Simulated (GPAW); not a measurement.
# SmS (Fm-3m) in GPAW: settings compared

One crystal, SmS, is run at these levels: r2SCAN+D3(BJ), r2SCAN, SCAN; tasks: equation of state.

Program: GPAW 26.7.0. These are calculated values, not measurements. Logs are shortened: lines on timing, memory, paths and dates and some standing lists are left out, and cuts for length are marked. The log counts tension as positive stress, the text compression.

**1. The crystal as given**

Symmetry: Fm-3m, No. 225, cubic system. The conventional cell has a = 5.880 Å, b = 5.880 Å, c = 5.880 Å, α = 90.00°, β = 90.00°, γ = 90.00°. Around Sm (site symmetry m-3m) lie 6 S at 2.94 Å. S (site symmetry m-3m) is surrounded by 6 Sm at 2.94 Å.

**2. Equation of state, r2SCAN+D3(BJ), collinear spin, ferromagnetic start**

The input, run.py:

```python
from ase.calculators.mixing import SumCalculator
from ase.eos import EquationOfState
from ase.io import Trajectory, read
from ase.units import GPa
from dftd3.ase import DFTD3
from gpaw import GPAW, PW

atoms = read('SmS.xyz')
atoms.set_initial_magnetic_moments([5.0, 0.0])

traj = Trajectory('eos.traj', 'w')
volumes, energies = [], []
for x in [0.94, 0.96, 0.98, 1.0, 1.02, 1.04, 1.06]:
    a = atoms.copy()
    a.set_cell(atoms.cell * x**(1 / 3), scale_atoms=True)
    calc = GPAW(mode=PW(800),
                xc='MGGA_X_R2SCAN+MGGA_C_R2SCAN',
                kpts={'size': (6, 6, 6), 'gamma': True},
                occupations={'name': 'fermi-dirac', 'width': 0.05},
                nbands=24,
                convergence={'density': 1e-05, 'energy': 1e-05},
                maxiter=150,
                txt=f'eos-{x:.2f}.txt')
    a.calc = SumCalculator([calc, DFTD3(method='r2scan', damping='d3bj')])
    energies.append(a.get_potential_energy())
    volumes.append(a.get_volume())
    p = -a.get_stress()[:3].mean() / GPa
    calc.write(f'eos-{x:.2f}.gpw')
    traj.write(a)
    print(f'{x:.2f} {volumes[-1]:10.4f} A^3 {energies[-1]:14.6f} eV {p:9.3f} GPa', flush=True)

v0, e0, B = EquationOfState(volumes, energies, eos='birchmurnaghan').fit()
print(f'V0 = {v0:.4f} A^3, E0 = {e0:.6f} eV, B0 = {B / GPa:.2f} GPa')
```

The input, SmS.xyz:

```xyz
2
Lattice="0.0000000000 2.9400000000 2.9400000000 2.9400000000 0.0000000000 2.9400000000 2.9400000000 2.9400000000 0.0000000000" Properties=species:S:1:pos:R:3 pbc="T T T"
Sm     2.9400000000      2.9400000000      2.9400000000
S      0.0000000000      0.0000000000      0.0000000000
```

Potentials or basis: GPAW PAW data sets (gpaw-data 1.2.1), pw.

Command:

```bash
$ OMP_NUM_THREADS=1 python run.py
```

Standard output:

```text
__  _  _
 | _ |_)|_||  |
 |__||  | ||/\| - 26.7.0

Input parameters:
  mode=PW(ecut=800.0),
  convergence={'density': 1e-05, 'energy': 1e-05},
  kpts=MonkhorstPack(size=(6, 6, 6), gamma=True),
  maxiter=150,
  nbands=24,
  occupations=Occupations(name='fermi-dirac', width=0.05),
  xc=XC(name='MGGA_X_R2SCAN+MGGA_C_R2SCAN')

Diagonalizing LCAO Hamiltonian
Converting LCAO to pw mode

                Sm

       S

Atoms  # Å, Bohr magnetons
|   | symbol |        x |        y |        z |    initial magnetic moments |
|---|--------|----------|----------|----------|-----------------------------|
| 0 |     Sm | 2.879983 | 2.879983 | 2.879983 | ( 0.0000,  0.0000,  5.0000) |
| 1 |      S | 0.000000 | 0.000000 | 0.000000 | ( 0.0000,  0.0000,  0.0000) |

Unit cell  # Å
| periodic |        x |        y |        z |  lengths |    angles |
|----------|----------|----------|----------|----------|-----------|
|      yes | 0.000000 | 2.879983 | 2.879983 | 4.072911 | 60.000000 |
|      yes | 2.879983 | 0.000000 | 2.879983 | 4.072911 | 60.000000 |
|      yes | 2.879983 | 2.879983 | 0.000000 | 4.072911 | 60.000000 |

Number of symmetries: 48
Symmetry operations  # r_c * U_cc + t_c -> r_c
|    | kind |            matrix            |
|----|------|------------------------------|
|  0 |  σ   |  1, 0, 0,  1, 0,-1,  1,-1, 0 |
|  1 |  C2  |  1, 0, 0,  1,-1, 0,  1, 0,-1 |
|  2 |  E   |  1, 0, 0,  0, 1, 0,  0, 0, 1 |
|  3 |  σ   |  1, 0, 0,  0, 0, 1,  0, 1, 0 |
|  4 |  C4  |  1, 0,-1,  1, 0, 0,  1,-1, 0 |
|  5 |  S6  |  1, 0,-1,  1,-1, 0,  1, 0, 0 |
|  6 |  σ   |  1, 0,-1,  0, 1,-1,  0, 0,-1 |
|  7 |  C3  |  1, 0,-1,  0, 0,-1,  0, 1,-1 |
|  8 |  S6  |  1,-1, 0,  1, 0, 0,  1, 0,-1 |
|  9 |  C4  |  1,-1, 0,  1, 0,-1,  1, 0, 0 |
| 10 |  C3  |  1,-1, 0,  0,-1, 1,  0,-1, 0 |
| 11 |  σ   |  1,-1, 0,  0,-1, 0,  0,-1, 1 |
| 12 |  σ   |  0, 1, 0,  1, 0, 0,  0, 0, 1 |
| 13 |  C4  |  0, 1, 0,  0, 1,-1, -1, 1, 0 |
| 14 |  C3  |  0, 1, 0,  0, 0, 1,  1, 0, 0 |
| 15 |  S6  |  0, 1, 0, -1, 1, 0,  0, 1,-1 |
| 16 |  C2  |  0, 1,-1,  1, 0,-1,  0, 0,-1 |
| 17 |  σ   |  0, 1,-1,  0, 1, 0, -1, 1, 0 |
| 18 |  S4  |  0, 1,-1,  0, 0,-1,  1, 0,-1 |
| 19 |  C4  |  0, 1,-1, -1, 1, 0,  0, 1, 0 |
| 20 |  C3  |  0, 0, 1,  1, 0, 0,  0, 1, 0 |
| 21 |  σ   |  0, 0, 1,  0, 1, 0,  1, 0, 0 |
| 22 |  S6  |  0, 0, 1,  0,-1, 1, -1, 0, 1 |
| 23 |  C4  |  0, 0, 1, -1, 0, 1,  0,-1, 1 |
| 24 |  S4  |  0, 0,-1,  1, 0,-1,  0, 1,-1 |
| 25 |  C3  |  0, 0,-1,  0, 1,-1,  1, 0,-1 |
| 26 |  C2  |  0, 0,-1,  0,-1, 0, -1, 0, 0 |
| 27 |  S6  |  0, 0,-1, -1, 0, 0,  0,-1, 0 |
| 28 |  S4  |  0,-1, 1,  1,-1, 0,  0,-1, 0 |
| 29 |  C4  |  0,-1, 1,  0, 0, 1, -1, 0, 1 |
| 30 |  C2  |  0,-1, 1,  0,-1, 0,  1,-1, 0 |
| 31 |  σ   |  0,-1, 1, -1, 0, 1,  0, 0, 1 |
| 32 |  C3  |  0,-1, 0,  1,-1, 0,  0,-1, 1 |
| 33 |  S6  |  0,-1, 0,  0, 0,-1, -1, 0, 0 |
| 34 |  S4  |  0,-1, 0,  0,-1, 1,  1,-1, 0 |
[... 102 lines left out ...]
    | kind |    occ | energy [eV] | rcut [Å] |
    |------|--------|-------------|----------|
    |   3s |  2.000 |     -17.254 |    0.974 |
    |   3p |  4.000 |      -7.008 |    0.979 |
    |    s |        |       9.957 |    0.974 |
    |    p |        |      20.203 |    0.979 |
    |    d |        |       0.000 |    0.900 |

    Using partial waves for S as LCAO basis

Reference energy: -294595.389615  # eV

eigensolver:
  PPCG
  Converge bands: occupied
  niter=2

density mixing:
  MSR1-Mixer
  Pratt-step length: 0.05
  Maximum mixing coefficient: 0.75
  Old densities: 10
  SVD Regularization: 0.005
  Good broyden scale: 1.0
  Trust region scale: 1.0
  Backstep threshold: 4.0
  History deletion threshold: 6.0
  Fourier metric: weight=20.0, sigma=0.015

occupation numbers:
  Fermi-Dirac:
    width: 0.0500  # eV

poisson solver:
  ecut: 6400.0  # eV

xc functional:
  name: MGGA_X_R2SCAN+MGGA_C_R2SCAN with 2 nearest neighbor stencil

convergence criteria:
- Maximum integral of absolute [dens]ity change: 1e-05 electrons / valence electron
- Maximum [total energy] change in last 3 cyles: 1e-05 eV / valence electron
- Maximum integral of absolute [eigenst]ate change: 4e-08 eV^2 / valence electron
maximum number of iterations: 150

SCF iterations
|iter     | |      energy | eigst |  dens |  magmom |
|---------|-|-------------|-------|-------|---------|
|iter:   1| |  -44.323387 | +0.47 |       |  +5.0078|
|iter:   2| |  -33.935512 | -0.65 | -0.50 |  +4.9303|
|iter:   3| |  -34.038131 | -1.61 | -1.02 |  +4.9716|
|iter:   4| |  -34.069382 | -2.07 | -1.06 |  +5.1366|
|iter:   5| |  -34.172091 | -1.70 | -1.10 |  +5.3528|
|iter:   6| |  -34.251384 | -2.86 | -1.19 |  +5.6013|
|iter:   7| |  -34.244230 | -2.20 | -1.36 |  +5.8484|
|iter:   8| |  -34.254792 | -3.09 | -1.80 |  +5.9648|
|iter:   9| |  -34.243618 | -3.54 | -1.72 |  +6.0065|
|iter:  10| |  -34.238801 | -3.63 | -1.95 |  +5.9939|
|iter:  11| |  -34.238602 | -4.37 | -2.23 |  +5.9750|
|iter:  12| |  -34.239008 | -4.25 | -2.47 |  +5.9526|
|iter:  13| |  -34.239083 | -5.37 | -3.56 |  +5.9512|
|iter:  14| |  -34.239171c| -6.16 | -3.83 |  +5.9503|
|iter:  15| |  -34.239196c| -7.10 | -4.10 |  +5.9503|
|iter:  16| |  -34.239222c| -7.27 | -4.52 |  +5.9504|
|iter:  17| |  -34.239227c| -7.77c| -4.73 |  +5.9503|
|iter:  18| |  -34.239229c| -8.19c| -5.15c|  +5.9503|

Converged in 18 steps
Energy contributions relative to reference atoms: (reference = -294595.389615)

Energy contributions:
  Kinetic:           3.924326
  Coulomb:          -2.821620
  Zero:             -0.283283
  External:          0.000000
  Xc:              -35.011856
  Entropy:          -0.093592
  Spinorbit:         0.000000
  ----------------------------
  Free energy:     -34.286025
  Extrapolated:    -34.239229

dipole moment: (-18.408271, -18.408271, -18.408271)  # |e|*Ang

Total magnetic moment: (0.000000, 0.000000, 5.950324)

Local magnetic moments
|        x |        y |         z |
|----------|----------|-----------|
| 0.000000 | 0.000000 |  5.554642 |  # Sm   0
| 0.000000 | 0.000000 | -0.076333 |  # S    1

Fermi level: 9.319
Eigenvalues  # (at kpt = [0.000, 0.000, 0.000])
| band index |      eig [eV] | occ [0-1] |      eig [eV] | occ [0-1] |
|------------|---------------|-----------|---------------|-----------|
|          0 |       -31.983 |     1.000 |       -28.833 |     1.000 |
|        ... |               |           |               |           |
|          2 |       -10.938 |     1.000 |        -8.657 |     1.000 |
|          3 |       -10.938 |     1.000 |        -8.657 |     1.000 |
|          4 |        -5.166 |     1.000 |        -5.138 |     1.000 |
|          5 |         6.190 |     1.000 |         6.385 |     1.000 |
|          6 |         6.190 |     1.000 |         6.385 |     1.000 |
|          7 |         6.190 |     1.000 |         6.385 |     1.000 |
[... 8 lines left out ...]
|         16 |        10.357 |     0.000 |        14.644 |     0.000 |
|         17 |        10.357 |     0.000 |        14.644 |     0.000 |
|        ... |               |           |               |           |
|         23 |        23.099 |     0.000 |        23.948 |     0.000 |

No gap
No difference between direct/indirect transitions

Stress tensor  # eV/Ang^3
|         x |         y |         z |
|-----------|-----------|-----------|
| -0.017333 | -0.000000 |  0.000000 |
| -0.000000 | -0.017333 | -0.000000 |
|  0.000000 | -0.000000 | -0.017333 |

# Writing to eos-0.94.gpw (mode='')
```

Wall time 9.7 min (1 thread of AMD EPYC 9R45 (Zen 5), shared host); peak memory 5.3 GiB.

What came out:

- Equilibrium volume: 24.49 Å³/atom (rough: see the caveat)
- Bulk modulus: 61 GPa (rough)

Energy against volume, from the lowest point:
```
volume (Å³/atom)  energy (meV/atom)
          23.887               2.81
          24.396               0.00
          24.904               1.23
          25.412               6.11
          25.920              14.29
          26.429              25.43
          26.937              39.17
```

Caveat: one-centre terms of the f shell are cut off; the magnetic or orbital state may not be the lowest; the PAW data sets were made with another functional, which shifts forces and pressure a little; spin-orbit coupling is left out, which moves the levels of the heavy elements; without U or exact exchange the f levels are misplaced, which can shift volumes. The state reached can hang on the start; a lower one may exist.

**3. Equation of state, r2SCAN, collinear spin, ferromagnetic start**

run.py, as its differences from that of step 2:

```diff
@@ -1,2 +1,3 @@
-from ase.calculators.mixing import SumCalculator
+import spglib
+from ase import Atoms
 from ase.eos import EquationOfState
@@ -4,6 +5,8 @@
 from ase.units import GPa
-from dftd3.ase import DFTD3
 from gpaw import GPAW, PW
 
-atoms = read('SmS.xyz')
+atoms = read('SmS.cif')
+cell, positions, numbers = spglib.find_primitive(
+    (atoms.cell[:], atoms.get_scaled_positions(), atoms.numbers), symprec=1e-4)
+atoms = Atoms(numbers, cell=cell, scaled_positions=positions, pbc=True)
 atoms.set_initial_magnetic_moments([5.0, 0.0])
@@ -23,4 +26,4 @@
                 txt=f'eos-{x:.2f}.txt')
-    a.calc = SumCalculator([calc, DFTD3(method='r2scan', damping='d3bj')])
-    energies.append(a.get_potential_energy())
+    a.calc = calc
+    energies.append(a.get_potential_energy(force_consistent=True))
     volumes.append(a.get_volume())
```

The input, SmS.cif:

```cif
data_SmS
_cell_length_a 5.88000000
_cell_length_b 5.88000000
_cell_length_c 5.88000000
_cell_angle_alpha 90.00000000
_cell_angle_beta 90.00000000
_cell_angle_gamma 90.00000000
_space_group_name_H-M_alt 'Fm-3m'
_space_group_name_Hall '-F 4 2 3'
_space_group_IT_number 225
loop_
_space_group_symop_operation_xyz
'x,y,z'
'-x,-y,-z'
'-y,x,z'
'y,-x,-z'
'-x,-y,z'
'x,y,-z'
'y,-x,z'
'-y,x,-z'
'x,-y,-z'
'-x,y,z'
'-y,-x,-z'
'y,x,z'
'-x,y,-z'
'x,-y,z'
'y,x,-z'
'-y,-x,z'
'z,x,y'
'-z,-x,-y'
'z,-y,x'
'-z,y,-x'
'z,-x,-y'
'-z,x,y'
'z,y,-x'
'-z,-y,x'
'-z,x,-y'
'z,-x,y'
'-z,-y,-x'
'z,y,x'
'-z,-x,y'
'z,x,-y'
'-z,y,x'
'z,-y,-x'
'y,z,x'
'-y,-z,-x'
'x,z,-y'
'-x,-z,y'
'-y,z,-x'
'y,-z,x'
'-x,z,y'
'x,-z,-y'
'-y,-z,x'
'y,z,-x'
'-x,-z,-y'
'x,z,y'
'y,-z,-x'
'-y,z,x'
'x,-z,y'
'-x,z,-y'
'x,y+1/2,z+1/2'
'-x,-y+1/2,-z+1/2'
'-y,x+1/2,z+1/2'
'y,-x+1/2,-z+1/2'
[... 63 lines left out ...]
'-z+1/2,y,-x+1/2'
'z+1/2,-x,-y+1/2'
'-z+1/2,x,y+1/2'
'z+1/2,y,-x+1/2'
'-z+1/2,-y,x+1/2'
'-z+1/2,x,-y+1/2'
'z+1/2,-x,y+1/2'
'-z+1/2,-y,-x+1/2'
'z+1/2,y,x+1/2'
'-z+1/2,-x,y+1/2'
'z+1/2,x,-y+1/2'
'-z+1/2,y,x+1/2'
'z+1/2,-y,-x+1/2'
'y+1/2,z,x+1/2'
'-y+1/2,-z,-x+1/2'
'x+1/2,z,-y+1/2'
'-x+1/2,-z,y+1/2'
'-y+1/2,z,-x+1/2'
'y+1/2,-z,x+1/2'
'-x+1/2,z,y+1/2'
'x+1/2,-z,-y+1/2'
'-y+1/2,-z,x+1/2'
'y+1/2,z,-x+1/2'
'-x+1/2,-z,-y+1/2'
'x+1/2,z,y+1/2'
'y+1/2,-z,-x+1/2'
'-y+1/2,z,x+1/2'
'x+1/2,-z,y+1/2'
'-x+1/2,z,-y+1/2'
'x+1/2,y+1/2,z'
'-x+1/2,-y+1/2,-z'
'-y+1/2,x+1/2,z'
'y+1/2,-x+1/2,-z'
'-x+1/2,-y+1/2,z'
'x+1/2,y+1/2,-z'
'y+1/2,-x+1/2,z'
'-y+1/2,x+1/2,-z'
'x+1/2,-y+1/2,-z'
'-x+1/2,y+1/2,z'
'-y+1/2,-x+1/2,-z'
'y+1/2,x+1/2,z'
'-x+1/2,y+1/2,-z'
'x+1/2,-y+1/2,z'
'y+1/2,x+1/2,-z'
'-y+1/2,-x+1/2,z'
'z+1/2,x+1/2,y'
'-z+1/2,-x+1/2,-y'
'z+1/2,-y+1/2,x'
'-z+1/2,y+1/2,-x'
'z+1/2,-x+1/2,-y'
'-z+1/2,x+1/2,y'
'z+1/2,y+1/2,-x'
'-z+1/2,-y+1/2,x'
'-z+1/2,x+1/2,-y'
'z+1/2,-x+1/2,y'
'-z+1/2,-y+1/2,-x'
'z+1/2,y+1/2,x'
'-z+1/2,-x+1/2,y'
'z+1/2,x+1/2,-y'
'-z+1/2,y+1/2,x'
'z+1/2,-y+1/2,-x'
'y+1/2,z+1/2,x'
'-y+1/2,-z+1/2,-x'
'x+1/2,z+1/2,-y'
'-x+1/2,-z+1/2,y'
'-y+1/2,z+1/2,-x'
'y+1/2,-z+1/2,x'
'-x+1/2,z+1/2,y'
'x+1/2,-z+1/2,-y'
'-y+1/2,-z+1/2,x'
'y+1/2,z+1/2,-x'
'-x+1/2,-z+1/2,-y'
'x+1/2,z+1/2,y'
'y+1/2,-z+1/2,-x'
'-y+1/2,z+1/2,x'
'x+1/2,-z+1/2,y'
'-x+1/2,z+1/2,-y'
loop_
_atom_site_label
_atom_site_type_symbol
_atom_site_symmetry_multiplicity
_atom_site_Wyckoff_symbol
_atom_site_fract_x
_atom_site_fract_y
_atom_site_fract_z
_atom_site_occupancy
Sm1 Sm 4 b 0.5000000000 0.0000000000 0.0000000000 1
S1 S 4 a 0.0000000000 0.0000000000 0.0000000000 1
```

Potentials or basis: GPAW PAW data sets (gpaw-data 1.2.1), pw.

Command:

```bash
$ OMP_NUM_THREADS=1 python run.py
```

Wall time 9.8 min (1 thread of AMD EPYC 9R45 (Zen 5), shared host); peak memory 4.3 GiB.

The run converged. Its results:

* Equilibrium volume: 24.98 Å³/atom (rough: see the caveat)
* Bulk modulus: 58 GPa (rough)

Energy against volume, from the lowest point:
```tsv
volume (Å³/atom)	energy (meV/atom)
23.887	9.34
24.396	2.56
24.904	0.00
25.412	1.22
25.920	5.90
26.429	13.66
26.937	24.15
```

Caveat: one-centre terms of the f shell are cut off; the magnetic or orbital state may not be the lowest; the PAW data sets were made with another functional, which shifts forces and pressure a little; spin-orbit coupling is left out, which moves the levels of the heavy elements; without U or exact exchange the f levels are misplaced, which can shift volumes.

**4. Equation of state, SCAN, collinear spin, ferromagnetic start**

run.py, as its differences from that of step 3:

```diff
@@ -1,3 +1 @@
-import spglib
-from ase import Atoms
 from ase.eos import EquationOfState
@@ -8,5 +6,2 @@
 atoms = read('SmS.cif')
-cell, positions, numbers = spglib.find_primitive(
-    (atoms.cell[:], atoms.get_scaled_positions(), atoms.numbers), symprec=1e-4)
-atoms = Atoms(numbers, cell=cell, scaled_positions=positions, pbc=True)
 atoms.set_initial_magnetic_moments([5.0, 0.0])
@@ -19,3 +14,3 @@
     calc = GPAW(mode=PW(800),
-                xc='MGGA_X_R2SCAN+MGGA_C_R2SCAN',
+                xc='MGGA_X_SCAN+MGGA_C_SCAN',
                 kpts={'size': (6, 6, 6), 'gamma': True},
```

The input, SmS.cif:

```cif
data_SmS
_cell_length_a 4.15778787
_cell_length_b 4.15778787
_cell_length_c 4.15778787
_cell_angle_alpha 60.00000000
_cell_angle_beta 60.00000000
_cell_angle_gamma 60.00000000
_space_group_name_H-M_alt 'P1'
_space_group_name_Hall 'P 1'
_space_group_IT_number 1
loop_
_space_group_symop_operation_xyz
'x,y,z'
loop_
_atom_site_label
_atom_site_type_symbol
_atom_site_symmetry_multiplicity
_atom_site_Wyckoff_symbol
_atom_site_fract_x
_atom_site_fract_y
_atom_site_fract_z
_atom_site_occupancy
Sm1 Sm 1 a 0.5000000000 0.5000000000 0.5000000000 1
S1 S 1 a 0.0000000000 0.0000000000 0.0000000000 1
```

Command:

```bash
$ OMP_NUM_THREADS=1 python run.py
```

Run time: 8.9 min. Hardware: 1 thread of AMD EPYC 9R45 (Zen 5), shared host; peak memory 4.3 GiB.

It converged, with:

* Equilibrium volume: 24.69 Å³/atom (rough: see the caveat)
* Bulk modulus: 60 GPa (rough)

Energy against volume, from the lowest point:
| volume (Å³/atom) | energy (meV/atom) |
| --- | --- |
| 23.887 | 4.84 |
| 24.396 | 0.34 |
| 24.904 | 0.00 |
| 25.412 | 3.46 |
| 25.920 | 10.16 |
| 26.429 | 19.79 |
| 26.937 | 32.02 |

Caveat: one-centre terms of the f shell are cut off; the magnetic or orbital state may not be the lowest; the PAW data sets were made with another functional, which shifts forces and pressure a little; spin-orbit coupling is left out, which moves the levels of the heavy elements; without U or exact exchange the f levels are misplaced, which can shift volumes.
